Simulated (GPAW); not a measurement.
Runs of GPAW 26.7.0 on MoRh. It takes space group P-6m2 (No. 187, hexagonal). Conventional cell: a = 2.795 Å, b = 2.795 Å, c = 4.437 Å, α = 90.00°, β = 90.00°, γ = 120.00°. Around Rh (site symmetry -6m2) lie 6 Mo at 2.74 Å and 6 Rh at 2.80 Å. Mo (site symmetry -6m2) has 6 Rh at 2.74 Å and 6 Mo at 2.80 Å as nearest neighbours. The cell comes from a database or a generator and needn't be the stable form of this composition.

```csv
task,level,potentials or basis,cell,k mesh,optimizer,fmax,max steps,convergence,band path,gap on the mesh (eV),pressure (GPa),V0 of scaled cells (Å³/atom),relaxed volume (Å³/atom),B0 (GPa)
relaxation of cell and atoms,PBEsol+D4,"PAW data sets generated in the run's folder for this functional, pw",relaxed,8 × 8 × 5,BFGS,0.02 eV/Å,60,density=1e-05 forces=0.0001,-,none,0.0,-,(c),-
equation of state,PBEsol,"PAW data sets generated in the run's folder for this functional, pw",as given,9 × 9 × 5,-,-,-,-,-,-,-,14.32,-,284
band structure,LDA,"the program's PAW data sets (release 1.2.1) made for this functional, pw",as given,9 × 9 × 5,-,-,-,-,"GMKGALHA,LM,KH",-,(b),-,-,-
relaxation of cell and atoms,PBEsol,"PAW data sets generated in the run's folder for this functional, pw",relaxed,8 × 8 × 5,BFGS,0.02 eV/Å,60,density=1e-05 forces=0.0001,-,none,0.0,-,14.35,-
single point,PBEsol,"PAW data sets generated in the run's folder for this functional, pw",as given,11 × 11 × 6,-,-,-,-,-,none,-11.9,-,-,-
equation of state,PBEsol,"PAW data sets generated in the run's folder for this functional, pw",as given,11 × 11 × 6,-,-,-,-,-,-,-,14.34,-,287
band structure,PBEsol,"PAW data sets generated in the run's folder for this functional, pw",as given,9 × 9 × 5,-,-,-,-,"GMKGALHA,LM,KH",-,-12.1,-,-,-
relaxation of cell and atoms,PBEsol+D3(BJ)+ATM,"PAW data sets generated in the run's folder for this functional, pw",relaxed,8 × 8 × 5,BFGS,0.02 eV/Å,60,density=1e-05 forces=0.0001,-,none,0.0,-,(a),-
relaxation of cell and atoms,PBEsol+D3,"PAW data sets generated in the run's folder for this functional, pw",relaxed,8 × 8 × 5,BFGS,0.02 eV/Å,60,density=1e-05 forces=0.0001,-,none,0.0,-,14.04,-
relaxation of cell and atoms,PBEsol+D3(BJ),"PAW data sets generated in the run's folder for this functional, pw",relaxed,8 × 8 × 5,BFGS,0.02 eV/Å,60,density=1e-05 forces=0.0001,-,none,-0.1,-,13.98,-
```

Alike in all rows: no spin polarisation; cutoff (eV) 600; smearing fermi-dirac 0.05 eV.

Q: Estimate the missing entries.

A: (a) 14.07; (b) -17.8; (c) 14.14.

Caveats: the real-space grid changes only in steps as the cell moves (some runs); pairwise dispersion overbinds metals, which lowers pressure and volume (some runs); the cell was scaled at fixed shape and fractional positions, which overstates the stiffness of a crystal with free parameters, most of all of layers and chains (some runs).

A k mesh can miss the band edges, and the runs leave out spin-orbit coupling on Mo, Rh.

A gap of «none» marks a metal or a gap under the smearing width.

Not every run made on this cell is shown here.

Run times: 10 timed runs behind this (inputs of 2 atoms) took 42 s to 6.2 min of wall time each (median 56 s), on one thread of various Arm Neoverse and Intel Xeon processors. For example: PBEsol single point, 42 s; LDA band structure, 43 s; PBEsol cell relaxation, 55 s; PBEsol+D3 cell relaxation, 56 s; PBEsol+D4 cell relaxation, 58 s; PBEsol equation of state (2 runs), 4.5 to 6.2 min each. This isn't a like-for-like benchmark. The hosts were shared with other jobs.
